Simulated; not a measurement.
# PbF2: energies, forces and stress near the listed structure, part 2 of 2

How do energy, forces, pressure and gap of PbF2 change under moves of single atoms, further strains and shifts? Each case is one self-consistent run.

DFT PBE, scalar-relativistic, plane waves, PAW.

## (7) A change within the space group

The change: strain xx, yy, zz, yz, xz, xy = -3.2, -3.2, -3.2, +0.0, +0.0, +0.0 %.

The input, input.yaml:

```yaml
crystal:
  lattice:
    - [0.0, 2.874933594, 2.874933594]
    - [2.874933594, 0.0, 2.874933594]
    - [2.874933594, 2.874933594, 0.0]
  atoms:
    - { symbol: Pb, position: [0.0, 0.0, 0.0] }
    - { symbol: F, position: [0.25, 0.25, 0.25] }
    - { symbol: F, position: [0.75, 0.75, 0.75] }
basis:
  ecutwfc: 420
kpoints:
  mp_grid: { grid: [8, 8, 8] }
hamiltonian:
  xc: pbe
scf:
  occupations: { method: gaussian, width: 0.02 }
output:
  forces: true
  stress: true
  eigenvalues: true
  write_density: true
  write_potential: true
  elf: true
  volumetric_format: npy
```

Launch:

```bash
$ dft run input.yaml --threads 1 --pin off --max-ram 1331MiB --backend cpu --events-out ev --progress --plain --runs-dir out
```

Log (excerpt; [...] marks lines left out):

```text
Warning: RAYON_NUM_THREADS=1 ignored (pool sized by the plan → 1); use --threads N
[...]
Pseudopotentials: kind: paw
Pseudopotential: Pb, paw, valence charge 14, recommended cutoff 420 eV (normal), Pb.paw
Pseudopotential: F, paw, valence charge 7, recommended cutoff 420 eV (normal), F.paw
Functional definition: PBE
[...]
Crystal: 3 atoms, lattice volume = 47.524 Å³
Basis set: ecut = 420 eV, 941 PW (Γ), exchange–correlation on 60×60×60 points (8 copies of the dense FFT grid, shifted against one another)
Bands: 18, of which v1, the nominal top of the filled ones, is band 14 counted from 1 (13 counted from 0)
Symmetry: 48 space group operations
Space group: Fm-3m (ITA 225), of the structure as read, at distance tolerance 3.6e-5 Å
k-points: 29 of 512
[...]
SCF iter   1: F=—  HF=-13524.504416 eV  |F-HF|=—  |Δ(HF+E_count)|=         —  Δρ=7.25e-4  dr2=1.00e-4  ethr=1.77e-3  ⟨swp⟩=6.0  Hψ=2580  notcnv=0
[...]
SCF iter   6: F=-13524.504170 eV  HF=-13524.504170 eV  |F-HF|=4.15e-10  |Δ(HF+E_count)|=   2.84e-7  Δρ=3.60e-6  dr2=2.47e-9  ethr=3.57e-10  ⟨swp⟩=6.9  Hψ=3452  notcnv=0
[...]
SCF converged after 6 iterations
Free energy (F): -13524.504170 eV
[...]
E sigma→0 (E₀):  -13524.504170 eV
Fermi energy:    8.730534 eV
[...]
--- Forces (eV/Å), atoms counted from 1 ---
  atom   1  Pb    -0.00000000    -0.00000000    -0.00000000
  atom   2  F     -0.00000000     0.00000000     0.00000000
  atom   3  F      0.00000000     0.00000000     0.00000000
[...]
--- Stress (GPa, compression-positive) ---
       11.580952       0.000000      -0.000000
       -0.000000      11.580952       0.000000
        0.000000      -0.000000      11.580952
  P = ⅓ Tr σ = 11.5810 GPa (115.810 kbar)
--- Band table (eV; the first three rows and the last of 29) ---
  k-point 0: bands = ["-15.3861", "-14.5878", "-8.0800", "-8.0800", "-8.0800", "-7.9725", "-7.9725", "1.8373", "3.4174", "3.4174", "3.4174", "3.9227", "3.9227", "3.9227", "13.3616", "13.3616", "13.3616", "17.3863"]
[...]
```

Run time: 1.1 s. Hardware: 1 thread of an x86-64 CPU, shared host; peak memory 0.42 GiB.

Axes a, b and c in the maps are those of this run's conventional cell (a, b, c = 5.750, 5.750, 5.750 Å).

Density in a lattice plane of the grid's cell (edges 5.75 and 5.75 Å, at 0.250 of the third edge), which holds F.

Ten even steps from ' ' (0.07 e/Å³) to '@' (12.23 e/Å³):
```
                                                
                                                
          ......                  ......        
        ..++**++..              ..++**++..      
        ::##@@##::              ::##@@##::      
        ..++**++..              ..++**++..      
          ......                  ......        
                                                
                                                
                                                
                                                
                                                
          ......                  ......        
        ..++**++..              ..++**++..      
        ::##@@##::              ::##@@##::      
        ..++**++..              ..++**++..      
          ......                  ......        
                                                
                                                
                                                
```
Columns run along the first of these edges and rows up along the second, over one cell in 24 and 20 even steps from the bottom left corner. Atoms in the plane (fractional): F at (0.25, 0.25), F at (0.75, 0.75), F at (0.25, 0.75), F at (0.75, 0.25).

ELF in the same plane.

Values, 12 rows by 12 columns:
```
0.11 0.08 0.26 0.45 0.26 0.08 0.11 0.08 0.26 0.45 0.26 0.08
0.03 0.26 0.79 0.80 0.79 0.26 0.04 0.26 0.79 0.80 0.79 0.26
0.03 0.45 0.80 0.53 0.80 0.45 0.03 0.45 0.80 0.53 0.80 0.45
0.03 0.26 0.79 0.80 0.79 0.26 0.04 0.26 0.79 0.80 0.79 0.26
0.11 0.08 0.26 0.45 0.26 0.08 0.11 0.08 0.26 0.45 0.26 0.08
0.22 0.11 0.03 0.03 0.03 0.11 0.22 0.11 0.04 0.03 0.04 0.11
0.11 0.08 0.26 0.45 0.26 0.08 0.11 0.08 0.26 0.45 0.26 0.08
0.04 0.26 0.79 0.80 0.79 0.26 0.03 0.26 0.79 0.80 0.79 0.26
0.03 0.45 0.80 0.53 0.80 0.45 0.03 0.45 0.80 0.53 0.80 0.45
0.04 0.26 0.79 0.80 0.79 0.26 0.03 0.26 0.79 0.80 0.79 0.26
0.11 0.08 0.26 0.45 0.26 0.08 0.11 0.08 0.26 0.45 0.26 0.08
0.22 0.11 0.04 0.03 0.04 0.11 0.22 0.11 0.03 0.03 0.03 0.11
```
Columns run along the first of these edges and rows up along the second, over one cell in 12 and 12 even steps from the bottom left corner. Atoms in the plane (fractional): F at (0.25, 0.25), F at (0.75, 0.75), F at (0.25, 0.75), F at (0.75, 0.25).

Both are smooth fields of the valence electrons: close to the nuclei they are not physical.

Maxima of ELF outside the ion cores: 0.81 in the shell around F, 0.6 Å from F.

## (8) A single atom displaced

What differs from the listed cell: atom 2 (F) moved by 0.38 Å.

The input, input.yaml:

```yaml
crystal:
  lattice:
    - [0.0, 2.96985, 2.96985]
    - [2.96985, 0.0, 2.96985]
    - [2.96985, 2.96985, 0.0]
  atoms:
    - { symbol: Pb, position: [0.0, 0.0, 0.0] }
    - { symbol: F, position: [0.3131345017, 0.3131345017, 0.1868654983] }
    - { symbol: F, position: [0.75, 0.75, 0.75] }
basis:
  ecutwfc: 420
kpoints:
  mp_grid: { grid: [8, 8, 8] }
hamiltonian:
  xc: pbe
scf:
  occupations: { method: gaussian, width: 0.02 }
output:
  forces: true
  stress: true
  eigenvalues: true
  populations: true
```

Launch:

```bash
$ dft run input.yaml --threads 1 --pin off --max-ram 1331MiB --backend cpu --events-out ev --progress --plain --runs-dir out
```

Log (excerpt; [...] marks lines left out):

```text
Warning: RAYON_NUM_THREADS=1 ignored (pool sized by the plan → 1); use --threads N
[...]
[... 4 set-up lines as earlier in the session ...]
[...]
Crystal: 3 atoms, lattice volume = 52.388 Å³
Basis set: ecut = 420 eV, 965 PW (Γ), exchange–correlation on 60×60×60 points (8 copies of the dense FFT grid, shifted against one another)
Bands: 18, of which v1, the nominal top of the filled ones, is band 14 counted from 1 (13 counted from 0)
[... 2 set-up lines as earlier in the session ...]
k-points: 95 of 512 (time reversal used)
[...]
SCF converged after 6 iterations
Free energy (F): -13524.508762 eV
[...]
E sigma→0 (E₀):  -13524.508762 eV
Fermi energy:    7.250380 eV
[...]
--- Forces (eV/Å), atoms counted from 1 ---
  atom   1  Pb     0.00000000     0.00000000     0.34983575
  atom   2  F      0.00000000     0.00000000    -1.09259057
  atom   3  F     -0.00000000    -0.00000000     0.74275914
[...]
--- Stress (GPa, compression-positive) ---
        3.878742      -3.809134       0.000000
       -3.809134       3.878742       0.000000
        0.000000       0.000000       5.082906
  P = ⅓ Tr σ = 4.2801 GPa (42.801 kbar)
--- Band table (eV; the first three rows and the last of 95) ---
  k-point 0: bands = ["-16.2144", "-15.5133", "-9.4988", "-9.4725", "-9.4698", "-9.4044", "-9.3783", "0.3382", "2.2246", "2.3850", "2.5207", "2.7903", "3.1044", "3.2373", "11.4513", "11.6410", "12.5772", "15.4363"]
[...]
--- Löwdin populations: 3 sites ---
  site symbol       q [e]
     0     Pb     12.8424
     1      F      7.5371
     2      F      7.5386
  spilling = 0.002928 (of n_electrons = 28.000000)
```

Wall time 5.8 s (1 thread of an x86-64 CPU, shared host); peak memory 0.46 GiB.

Site by site:

```
atom  Löwdin electrons
 Pb1             12.84
  F2              7.54
  F3              7.54
```

## (9) Changed: mp_grid.grid [12, 12, 12], mp_grid.shift [0.5, 0.5, 0.5], preconditioner kerker

Changes to input.yaml since step 8:

```diff
@@ -12,3 +12,3 @@
 kpoints:
-  mp_grid: { grid: [8, 8, 8] }
+  mp_grid: { grid: [12, 12, 12], shift: [0.5, 0.5, 0.5] }
 hamiltonian:
@@ -17,6 +17,6 @@
   occupations: { method: gaussian, width: 0.02 }
+  mixing: { preconditioner: kerker }
 output:
   forces: true
+  eigenvalues: true
   stress: true
-  eigenvalues: true
-  populations: true
```

Launch:

```bash
$ dft run input.yaml --threads 1 --pin off --max-ram 1331MiB --backend cpu --events-out ev --progress --plain --runs-dir out
```

Log (excerpt; [...] marks lines left out):

```text
Warning: crystal.symmetry: narrowed to the stabiliser of the k-point mesh — unitary ops 4 → 2; excluded 2 operations that carry a point of the 12×12×12 mesh (shift [0.5, 0.5, 0.5]) off the mesh (the run samples exactly the mesh kpoints.mp_grid names, as under crystal.symmetry.detect: [...]
Warning: RAYON_NUM_THREADS=1 ignored (pool sized by the plan → 1); use --threads N
[...]
[... 4 set-up lines as earlier in the session ...]
[...]
Crystal: 3 atoms, lattice volume = 52.388 Å³
Basis set: ecut = 420 eV, 965 PW (Γ), exchange–correlation on 60×60×60 points (8 copies of the dense FFT grid, shifted against one another)
Bands: 18, of which v1, the nominal top of the filled ones, is band 14 counted from 1 (13 counted from 0)
Symmetry: 2 space group operations
k-points: 468 of 1728 (time reversal used)
[...]
SCF iter   1: F=—  HF=-13524.508728 eV  |F-HF|=—  |Δ(HF+E_count)|=         —  Δρ=9.83e-4  dr2=2.92e-4  ethr=1.77e-3  ⟨swp⟩=6.0  Hψ=41862  notcnv=0
[...]
SCF iter   6: F=-13524.508644 eV  HF=-13524.508644 eV  |F-HF|=1.24e-7  |Δ(HF+E_count)|=   1.26e-7  Δρ=1.33e-5  dr2=8.83e-8  ethr=3.57e-10  ⟨swp⟩=3.4  Hψ=36793  notcnv=0
[...]
SCF converged after 6 iterations
Free energy (F): -13524.508644 eV
[...]
E sigma→0 (E₀):  -13524.508644 eV
Fermi energy:    7.265433 eV
[...]
--- Forces (eV/Å), atoms counted from 1 ---
  atom   1  Pb     0.00000028     0.00000028     0.34985283
  atom   2  F     -0.00000003    -0.00000003    -1.09260635
  atom   3  F     -0.00000007    -0.00000007     0.74279243
[...]
--- Stress (GPa, compression-positive) ---
        3.878118      -3.809824       0.000004
       -3.809824       3.878118       0.000004
        0.000004       0.000004       5.082192
  P = ⅓ Tr σ = 4.2795 GPa (42.795 kbar)
--- Band table (eV; the first three rows and the last of 468) ---
  k-point 0: bands = ["-16.2117", "-15.5161", "-9.4972", "-9.4716", "-9.4684", "-9.4042", "-9.3769", "0.3150", "2.2156", "2.3791", "2.5141", "2.7935", "3.1173", "3.2540", "11.3907", "11.6298", "12.5934", "15.5614"]
[...]
```

Wall time 18 s (1 thread of an x86-64 CPU, shared host); peak memory 0.78 GiB.

| run | ending | energy change | pressure (GPa) | gap (eV) | force (eV/Å) | cycles | time |
| --- | --- | --- | --- | --- | --- | --- | --- |
| step 8 | converged | 0 | 4.3 | 3.96 | 1.09 | 6 | 5.8 s |
| variant | converged | 0.0 meV/atom | 4.3 | 4.00 | 1.09 | 6 | 18 s |

Changing the k-point mesh and mixing moves the energy by 0.0 meV/atom, and the gap on the mesh goes from 3.96 to 4.00 eV. Sampling errors of the energy have no fixed sign. A gap read on a mesh depends on which points the mesh holds, and a coarse mesh shifts the density too. Cost: 18 s against 5.8 s.

## (10) Forces of step 8

Sizes of the forces (eV/Å): Pb1 0.35, F2 1.09, F3 0.74.

## (11) All points side by side

The summary covers parts 1 to 2.

```
step                             case  energy (meV/atom)  pressure (GPa)  largest force (eV/Å)  gap on the mesh (eV)
   2       a change within a subgroup               +0.0             5.7                  0.00                  4.17
   3                   one atom moved               -2.5             2.9                  0.60                  4.20
   4          a single atom displaced              -14.9             2.5                  0.40                  4.25
   6   a distortion of lower symmetry              +17.8            -5.8                  0.00                  4.27
   7  a change within the space group              +41.0            11.6                  0.00                  4.38
   8          a single atom displaced              +39.5             4.3                  1.09                  3.96
```

Energies are counted from step 2, with the smearing taken to zero. 

In words: Among the distorted cells of the listed formula and level the largest force, 1.09 eV/Å, acts on F2 in step 8. The pressure is 11.6 GPa in the smallest cell and -5.8 GPa in the largest; between them shape and moved atoms count too. Among the distorted cells of the listed formula and level the gap runs from 3.96 eV to 4.38 eV. Spin-orbit coupling is left out, which matters for the bands of Pb.

The gaps are Kohn-Sham values of a semilocal functional, not quasiparticle or optical gaps. Such gaps usually fall short of the measured ones; spin-orbit coupling, left out here, narrows gaps with Pb, so the two errors partly cancel.
